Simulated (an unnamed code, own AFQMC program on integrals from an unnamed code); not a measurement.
# CuN (singlet): quantum Monte Carlo beside coupled cluster at distance Cu1–N2 = 3.239 Å, def2-SVP

Aim: compute CuN (singlet) with auxiliary-field quantum Monte Carlo on the same integrals as coupled cluster, and set the energies side by side.

Program: unnamed code, Gaussian basis, and an in-house AFQMC program on its integrals; all values are calculated. Level of theory: def2-SVP, frozen cores. These are calculated values, not measurements.

The runs, in order: PBE (unrestricted); r2SCAN (unrestricted); PBE0 (unrestricted); B3LYP (unrestricted); wB97M-V (unrestricted); B2PLYP (unrestricted); CCSD(T) on RHF; CCSDT(Q) on RHF; Phaseless AFQMC, CISD trial on RHF; UHF; CCSD(T) on UHF; Phaseless AFQMC, CISD trial on UHF.

10 further runs of the same task are left out: 10 that didn't finish. Runs told in other sessions of the task aren't counted.

## 1. The geometry

The geometry derives from a PBE0/def2-TZVP stationary point (not a proven minimum). One bond is set to the value named and the two fragments are kept rigid.

2 atoms, charge 0, spin multiplicity 1.

Atoms are counted from 1 here; the program's logs count them from 0.

No contacts short enough for the rule that draws bonds.

## 2. PBE (unrestricted)

in.yaml

```yaml
crystal:
  periodic: [false, false, false]
  atoms:
    - {symbol: Cu, position_ang: [0.000000, 0.000000, 0.000000]}
    - {symbol: N, position_ang: [0.000000, 0.000000, 3.239000]}
basis:
  gaussian: {orbitals: def2-SVP}
magnetization: {spin_polarized: true, initial_magnetization: 0}
hamiltonian: {xc: {name: PBE}}
output: {orbitals: {seedname: orbitals}}
```

The run is started by

```bash
$ dft run in.yaml --threads 1 --pin off --events-out ev --progress --plain --max-ram 1382MiB
```

Log:

```text
Functional definition: PBE
  name "PBE"
  cite "Perdew, Burke & Ernzerhof, Phys. Rev. Lett. 77, 3865 (1996) doi:10.1103/PhysRevLett.77.3865"
  parent pbe
  parameter kappa = 0.804
  parameter beta = 0.06672455060314922
  exchange = pbe_x(kappa = kappa, mu = beta*pi^2/3)
  correlation = pbe_c(beta = beta)
556 factors; their error is unknown
mean field evaluation 1: about -46097.8621 eV, gradient 3.7e1 eV
mean field evaluation 2: about -45992.2143 eV, gradient 7.8e1 eV
mean field evaluation 4: about -45904.8006 eV, gradient 1.6e2 eV
mean field evaluation 8: about -46105.2348 eV, gradient 9.0e0 eV
mean field evaluation 16: about -46105.5293 eV, gradient 1.8e-5 eV
mean field evaluation 32: about -46107.4418 eV, gradient 9.3e-1 eV
mean field evaluation 64: about -46089.2538 eV, gradient 4.4e1 eV
mean field evaluation 96: about -46084.8154 eV, gradient 5.6e1 eV
mean field evaluation 128: about -46107.5097 eV, gradient 4.8e-2 eV
mean field evaluation 160: about -46105.8318 eV, gradient 5.6e-6 eV
mean field evaluation 192: about -46105.8318 eV, gradient 8.0e-2 eV
mean field evaluation 224: about -46105.1246 eV, gradient 1.4e-4 eV
mean field evaluation 256: about -46105.8376 eV, gradient 7.6e-1 eV
mean field evaluation 288: about -46101.1200 eV, gradient 3.8e1 eV
mean field evaluation 320: about -46106.6738 eV, gradient 6.1e0 eV
mean field evaluation 352: about -46107.4835 eV, gradient 1.8e-1 eV
mean field evaluation 384: about -46107.4853 eV, gradient 8.0e-6 eV
mean field -46107.48528503 eV, -1694.4188314490 hartree, gradient 8.0e-6 eV, S^2 1.589123; 29 other end points of the search recorded, 0 dependent functions left out
reference -46107.48533051 eV, -1694.4188331203 hartree; 18, 18 occupied and 27, 27 virtual orbitals, 556 factors
Total energy: -46107.48533051 eV, -1694.4188331203 hartree
```

Run time: 6.5 s. Hardware: 1 thread of AMD EPYC 9R45 (Zen 5), shared host.

From the report: ⟨S²⟩ of the determinant 1.589 (pure singlet: 0.00). The determinant of PBE (⟨S²⟩ 1.59) is far from a pure spin state, so its energy mixes those of several spin states; that is harmless only where they are near-degenerate.

## 3. r2SCAN (unrestricted)

Edit in.yaml of step 2 so:

```diff
@@ -8,3 +8,2 @@
 magnetization: {spin_polarized: true, initial_magnetization: 0}
-hamiltonian: {xc: {name: PBE}}
-output: {orbitals: {seedname: orbitals}}
+hamiltonian: {xc: {name: r2SCAN}}
```

The command is unchanged.

Log, shortened:

```text
Functional definition: r2SCAN
  name "r2SCAN"
  cite "Furness, Kaplan, Ning, Perdew & Sun, J. Phys. Chem. Lett. 11, 8208 (2020) doi:10.1021/acs.jpclett.0c02405"
  cite "Furness, Kaplan, Ning, Perdew & Sun, J. Phys. Chem. Lett. 11, 9248 (2020) doi:10.1021/acs.jpclett.0c03077"
  parent r2scan
[...]
556 factors; their error is unknown
[...]
mean field -46114.86246509 eV, -1694.6899378157 hartree, gradient 2.6e-6 eV, S^2 1.754297; 22 other end points of the search recorded, 0 dependent functions left out
reference -46114.86248808 eV, -1694.6899386606 hartree; 18, 18 occupied and 27, 27 virtual orbitals, 556 factors
Total energy: -46114.86248808 eV, -1694.6899386606 hartree
```

Wall time 18 s (1 thread of AMD EPYC 9R45 (Zen 5), shared host).

From the report: ⟨S²⟩ of the determinant 1.754 (pure singlet: 0.00). The determinant of r2SCAN (⟨S²⟩ 1.75) is far from a pure spin state, so its energy mixes those of several spin states; that is harmless only where they are near-degenerate.

## 4. PBE0 (unrestricted)

Edit in.yaml of step 3 so:

```diff
@@ -8,2 +8,3 @@
 magnetization: {spin_polarized: true, initial_magnetization: 0}
-hamiltonian: {xc: {name: r2SCAN}}
+hamiltonian: {xc: {name: PBE0}}
+output: {orbitals: {seedname: orbitals}}
```

Launched as before.

Log, shortened:

```text
Functional definition: PBE0
  name "PBE0"
  cite "Adamo & Barone, J. Chem. Phys. 110, 6158 (1999) doi:10.1063/1.478522"
  cite "Perdew, Burke & Ernzerhof, Phys. Rev. Lett. 77, 3865 (1996) doi:10.1103/PhysRevLett.77.3865"
  parent pbe
[...]
489 factors; integrals over basis functions are off by at most 3.8e-4 eV
[...]
mean field -46107.90007485 eV, -1694.4340746934 hartree, gradient 2.1e-6 eV, S^2 1.790973; 19 other end points of the search recorded, 0 dependent functions left out
reference -46107.90011129 eV, -1694.4340760326 hartree; 18, 18 occupied and 27, 27 virtual orbitals, 489 factors
Total energy: -46107.90011129 eV, -1694.4340760326 hartree
```

Wall time 4.1 s (1 thread of AMD EPYC 9R45 (Zen 5), shared host).

From the report: ⟨S²⟩ of the determinant 1.791 (pure singlet: 0.00). The determinant of PBE0 (⟨S²⟩ 1.79) is far from a pure spin state, so its energy mixes those of several spin states; that is harmless only where they are near-degenerate.

## 5. B3LYP (unrestricted)

Edit in.yaml of step 4 so:

```diff
@@ -8,3 +8,2 @@
 magnetization: {spin_polarized: true, initial_magnetization: 0}
-hamiltonian: {xc: {name: PBE0}}
-output: {orbitals: {seedname: orbitals}}
+hamiltonian: {xc: {name: B3LYP}}
```

Same command.

Log, shortened:

```text
Functional definition: B3LYP
  name "B3LYP"
  cite "Stephens, Devlin, Chabalowski & Frisch, J. Phys. Chem. 98, 11623 (1994) doi:10.1021/j100096a001"
  cite "Becke, Phys. Rev. A 38, 3098 (1988) doi:10.1103/PhysRevA.38.3098"
  cite "Lee, Yang & Parr, Phys. Rev. B 37, 785 (1988) doi:10.1103/PhysRevB.37.785"
  cite "Vosko, Wilk & Nusair, Can. J. Phys. 58, 1200 (1980) doi:10.1139/p80-159"
[...]
489 factors; integrals over basis functions are off by at most 3.8e-4 eV
[...]
mean field -46117.61111362 eV, -1694.7909487861 hartree, gradient 5.9e-6 eV, S^2 1.743718; 26 other end points of the search recorded, 0 dependent functions left out
reference -46117.61131494 eV, -1694.7909561844 hartree; 18, 18 occupied and 27, 27 virtual orbitals, 489 factors
Total energy: -46117.61131494 eV, -1694.7909561844 hartree
```

It took 8 s on 1 thread of AMD EPYC 9R45 (Zen 5), shared host.

From the report: ⟨S²⟩ of the determinant 1.744 (pure singlet: 0.00). The determinant of B3LYP (⟨S²⟩ 1.74) is far from a pure spin state, so its energy mixes those of several spin states; that is harmless only where they are near-degenerate.

## 6. wB97M-V (unrestricted)

Edit in.yaml of step 5 so:

```diff
@@ -8,2 +8,3 @@
 magnetization: {spin_polarized: true, initial_magnetization: 0}
-hamiltonian: {xc: {name: B3LYP}}
+hamiltonian: {xc: {name: wB97M-V}}
+output: {orbitals: {seedname: orbitals}}
```

Launched as before.

Log, shortened:

```text
Functional definition: wB97M-V
  name "wB97M-V"
  cite "Mardirossian & Head-Gordon, J. Chem. Phys. 144, 214110 (2016) doi:10.1063/1.4952647"
  cite "Becke, J. Chem. Phys. 107, 8554 (1997) doi:10.1063/1.475007"
  cite "Vydrov & Van Voorhis, J. Chem. Phys. 133, 244103 (2010) doi:10.1063/1.3521275"
  # Of w^i u^j: cxij and so on, Table III.
[...]
  gx(w, u) = 1 - cx + cx01*u + cx10*w
  gss(w, u) = css00 + css04*u^4 + css10*w + css20*w^2 + css43*w^4*u^3
  gos(w, u) = cos00 + cos10*w + (cos20 + cos21*u)*w^2 + (cos60 + cos61*u)*w^6
[...]
      + integral(e_c_pw_mod_opposite_spin*gos(b97_w_opposite, b97_u_opposite)) + vv10(b, c)
489 factors; integrals over basis functions are off by at most 3.8e-4 eV
85 factors; integrals over basis functions are off by at most 1.3e-4 eV
[...]
mean field -46112.77117909 eV, -1694.6130844725 hartree, gradient 7.2e-6 eV, S^2 1.824050; 21 other end points of the search recorded, 0 dependent functions left out
reference -46112.77122340 eV, -1694.6130861012 hartree; 18, 18 occupied and 27, 27 virtual orbitals, 489 factors
Total energy: -46112.77122340 eV, -1694.6130861012 hartree
```

It took 28 s on 1 thread of AMD EPYC 9R45 (Zen 5), shared host.

From the report: ⟨S²⟩ of the determinant 1.824 (pure singlet: 0.00). The determinant of wB97M-V (⟨S²⟩ 1.82) is far from a pure spin state, so its energy mixes those of several spin states; that is harmless only where they are near-degenerate.

## 7. B2PLYP (unrestricted)

Edit in.yaml of step 6 so:

```diff
@@ -8,3 +8,3 @@
 magnetization: {spin_polarized: true, initial_magnetization: 0}
-hamiltonian: {xc: {name: wB97M-V}}
-output: {orbitals: {seedname: orbitals}}
+hamiltonian: {xc: {name: B2PLYP}}
+correlation: {electrons: outside_noble_gas}
```

Same command.

Log, shortened:

```text
Functional definition: B2PLYP
  name "B2PLYP"
  cite "Grimme, J. Chem. Phys. 124, 034108 (2006) doi:10.1063/1.2148954"
  cite "Becke, Phys. Rev. A 38, 3098 (1988) doi:10.1103/PhysRevA.38.3098"
  cite "Lee, Yang & Parr, Phys. Rev. B 37, 785 (1988) doi:10.1103/PhysRevB.37.785"
[...]
489 factors; integrals over basis functions are off by at most 3.8e-4 eV
[...]
mean field -46102.61717872 eV, -1694.2399318416 hartree, gradient 2.6e-6 eV, S^2 1.900181; 17 other end points of the search recorded, 0 dependent functions left out
10 core orbitals not correlated: weight in the atoms' cores, before any rotation towards them, 1.000 or more for the frozen orbitals, at most 0.000 for the correlated occupied ones
reference -46102.61730599 eV, -1694.2399365186 hartree; 8, 8 occupied and 27, 27 virtual orbitals, 489 factors
second order -11.49419250 eV of doubles, -0.00000000 eV of singles
Total energy: -46105.72073796 eV, -1694.3539855400 hartree
```

It took 8.5 s on 1 thread of AMD EPYC 9R45 (Zen 5), shared host.

From the report: ⟨S²⟩ of the determinant 1.900 (pure singlet: 0.00). The determinant of B2PLYP (⟨S²⟩ 1.90) is far from a pure spin state, so its energy mixes those of several spin states; that is harmless only where they are near-degenerate.

## 8. CCSD(T) on RHF

in.yaml

```yaml
crystal:
  periodic: [false, false, false]
  atoms:
    - {symbol: Cu, position_ang: [0.000000, 0.000000, 0.000000]}
    - {symbol: N, position_ang: [0.000000, 0.000000, 3.239000]}
basis:
  gaussian: {orbitals: def2-SVP}
magnetization: {spin_polarized: false}
correlation: {method: ccsd_t, electrons: outside_noble_gas, hamiltonian_folder: ham}
```

Launched as before.

Log, shortened:

```text
Functional definition: HF
  name "HF"
  cite "Fock, Z. Phys. 61, 126 (1930) doi:10.1007/BF01340294"
  parent pbe
[...]
489 factors; integrals over basis functions are off by at most 3.8e-4 eV
[...]
mean field -46063.70127651 eV, -1692.8097988138 hartree, gradient 3.2e-6 eV, S^2 0.000000; 7 other end points of the search recorded, 0 dependent functions left out; unrestricted orbitals would lower it
[...]
determinant -46063.70127651 eV, -1692.8097988138 hartree, with singles and doubles -46075.35432165 eV, -1693.2380403238 hartree
determinant -46061.74237977 eV, -1692.7378106863 hartree, with singles and doubles -46072.03382059 eV, -1693.1160141607 hartree
[...]
unrestricted determinant -46067.86862489 eV, -1692.9629460418 hartree, S^2 1.9695
10 core orbitals not correlated: weight in the atoms' cores, before any rotation towards them, 1.000 or more for the frozen orbitals, at most 0.000 for the correlated occupied ones
reference -46063.70127651 eV, -1692.8097988138 hartree; 8, 8 occupied and 27, 27 virtual orbitals, 489 factors
second order -11.44776580 eV of doubles, -0.00000000 eV of singles
cycle   1  -10.56857327 eV  change    5.5e-1 eV  update   1.7e-1
[...]
cycle  27  -11.80486132 eV  change   -9.6e-6 eV  update   1.9e-6
perturbative correction -0.92785082 eV, -0.0340978888 hartree
WARN: these amplitudes may be one of several solutions (largest doubles amplitude 0.44, level shift 1.17 eV)
Total energy: -46076.43398865 eV, -1693.2777173543 hartree
```

It took 2.5 s on 1 thread of AMD EPYC 9R45 (Zen 5), shared host.

From the report: correlation -12.7327 eV; T1 0.067; largest double amplitude 0.44. The report flags that the cluster equations may have other roots.

This run also writes the integrals to the folder ham.

## 9. CCSDT(Q) on RHF

Edit in.yaml of step 8 so:

```diff
@@ -8,2 +8,2 @@
 magnetization: {spin_polarized: false}
-correlation: {method: ccsd_t, electrons: outside_noble_gas, hamiltonian_folder: ham}
+correlation: {method: ccsdt_q, electrons: outside_noble_gas}
```

The command is unchanged.

Log, shortened:

```text
Functional definition: HF
  name "HF"
  cite "Fock, Z. Phys. 61, 126 (1930) doi:10.1007/BF01340294"
  parent pbe
[...]
777 factors; integrals over basis functions are off by at most 1.1e-7 eV
[...]
mean field -46063.70135983 eV, -1692.8098018756 hartree, gradient 3.4e-6 eV, S^2 0.000000; 7 other end points of the search recorded, 0 dependent functions left out; unrestricted orbitals would lower it
determinant -46063.70135983 eV, -1692.8098018756 hartree, with singles and doubles -46075.35440109 eV, -1693.2380432430 hartree
determinant -46061.74244539 eV, -1692.7378130976 hartree, with singles and doubles -46072.03390109 eV, -1693.1160171190 hartree
[...]
unrestricted determinant -46067.86869714 eV, -1692.9629486971 hartree, S^2 1.9695
10 core orbitals not correlated: weight in the atoms' cores, before any rotation towards them, 1.000 or more for the frozen orbitals, at most 0.000 for the correlated occupied ones
reference -46063.70135983 eV, -1692.8098018756 hartree; 8, 8 occupied and 27, 27 virtual orbitals, 777 factors
second order -11.44778415 eV of doubles, -0.00000000 eV of singles
cycle   1  -10.56855601 eV  change    5.5e-1 eV  update   1.8e-1
[...]
cycle  49  -12.77503945 eV  change    6.6e-7 eV  update   2.4e-7
perturbative correction -0.08247978 eV, -0.0030310760 hartree
WARN: these amplitudes may be one of several solutions (largest doubles amplitude 0.90, level shift 1.17 eV)
Total energy: -46076.55887906 eV, -1693.2823069922 hartree
```

Run time: 9.5 s. Hardware: 1 thread of AMD EPYC 9R45 (Zen 5), shared host.

From the report: correlation -12.8575 eV; T1 0.081; largest double amplitude 0.90. The report flags that the cluster equations may have other roots.

(Continued in part 2 of 2.)
